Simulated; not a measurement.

The task here is to estimate one member of a computed series from the others.

Method: DFT PBE+U (U_eff = 6 eV on Gd 4f), scalar-relativistic, plane waves, PAW.

### The system as given

The structure is trigonal, space group R-3m (No. 166). The conventional cell has a = 4.521 Å, b = 4.521 Å, c = 11.100 Å, α = 90.00°, β = 90.00°, γ = 120.00°. Gd (site symmetry -3m) is surrounded by 6 Bi at 3.20 Å. Bi (site symmetry -3m) has 6 Gd at 3.20 Å as nearest neighbours.

Coordinates:

```cif
data_structure
_symmetry_space_group_name_H-M 'R-3m:H'
_symmetry_Int_Tables_number 166
_cell_length_a 4.5210
_cell_length_b 4.5210
_cell_length_c 11.0997
_cell_angle_alpha 90.000
_cell_angle_beta 90.000
_cell_angle_gamma 120.000
_cell_volume 196.48
loop_
_atom_site_label
_atom_site_type_symbol
_atom_site_symmetry_multiplicity
_atom_site_Wyckoff_symbol
_atom_site_fract_x
_atom_site_fract_y
_atom_site_fract_z
_atom_site_occupancy
Gd1 Gd 3 a 0.00000 0.00000 0.00000 1
Bi1 Bi 3 b 0.66667 0.33333 0.83333 1
```

This cell comes from an earlier session at PBE+U (U_eff = 6 eV on Gd 4f): 32.747 Å³/atom at -0.02 GPa, on a 8×8×8 mesh. The large moments point both ways and cancel.

Volume factors to run: 0.980, 1.020, 0.960, 1.040.

Set-up of the first run:

The input, input.yaml:

```yaml
crystal:
  lattice:
    - [-3.1851460039, -3.1851460039, 6.3605400769]
    - [-6.3605400769, -3.1851460039, 3.1851460039]
    - [-3.1851460039, -6.3605400769, 3.1851460039]
  atoms:
    - { symbol: Gd, position: [0.0, 0.0, 0.0], spin: 7.84 }
    - { symbol: Bi, position: [1.2499999992, -0.7500000008, -0.7500000008] }
    - { symbol: Gd, position: [0.5, 0.5, 0.5], spin: -7.84 }
    - { symbol: Bi, position: [1.7500000008, -0.2499999992, -0.2499999992] }
basis:
  ecutwfc: 420
  ecutrho_ratio: 4
kpoints:
  mp_grid: { grid: [8, 8, 8] }
hamiltonian:
  xc: pbe
  hubbard:
    sites:
      - { species: Gd, l: f, u_eff: 6.0, starting_ns: start.occupation_matrices }
    ns_hold: { iters: 6 }
scf:
  occupations: { method: gaussian, width: 0.05 }
  lower_state_search: "off"
output:
  forces: true
  stress: true
  eigenvalues: true
  populations: true
magnetization:
  spin_polarized: true
relax:
  f_tol: 0.01
  max_steps: 40
  cell: { stress_tol: 0.1, fix: [volume] }
```

start.occupation_matrices holds the open shells' occupation matrices from the neighbouring geometry.

Started as:

```
> dft run input.yaml --threads 4 --pin off --max-ram 10240MiB --backend cpu --events-out ev --progress --plain --runs-dir out
```

Among the steps run: Scaling the volume by 0.980; Volume × 1.020; At 0.960 of the relaxed volume; Scaling the volume by 1.040.

One of the session's tables, all rows but one given; the rest of the session is left out.

| volume (Å³/atom) | energy (meV/atom) | pressure (GPa) |
| --- | --- | --- |
| 31.437 | 9.05 | 2.31 |
| 32.092 | 2.14 | 1.09 |
| 32.747 | 0.00 | -0.02 |
| 33.402 | ? | ? |
| 34.056 | 8.16 | -1.91 |

**Question.** Estimate the row for volume (Å³/atom) = 33.402.

Worked estimate for «energy (meV/atom)». A straight line through the neighbours (32.747, 0.00) and (34.056, 8.16) gives 0.00 + (8.16 − 0.00) × (33.402 − 32.747) / (34.056 − 32.747) = 4.08; a parabola fitted to 3 rows on both sides gives 2.01.

**Answer.** energy (meV/atom): 2.15; pressure (GPa): -1.01. In «energy (meV/atom)» the line misses by +1.93 and the parabola by -0.14.

volume (Å³/atom), energy (meV/atom) and a bar:
```
    31.44        9.0 ##############################
    32.09        2.1 #######
    32.75        0.0 
    33.40        2.2 #######
    34.06        8.2 ###########################
```

Caveats from the session: Spin–orbit coupling is left out, though the cell holds Bi; in elements this heavy it can shift levels and gaps by tenths of an eV. Warnings in the runs' records: filled band counts differ across k points, anti translation declined, stability check not made.

Timing: 5 of the runs behind this (inputs of 4 atoms) took 56 s to 1.7 min of wall time each (median 65 s), on 4 threads of Intel Xeon at 2.7 GHz. The hosts were shared, and the program was a development build.
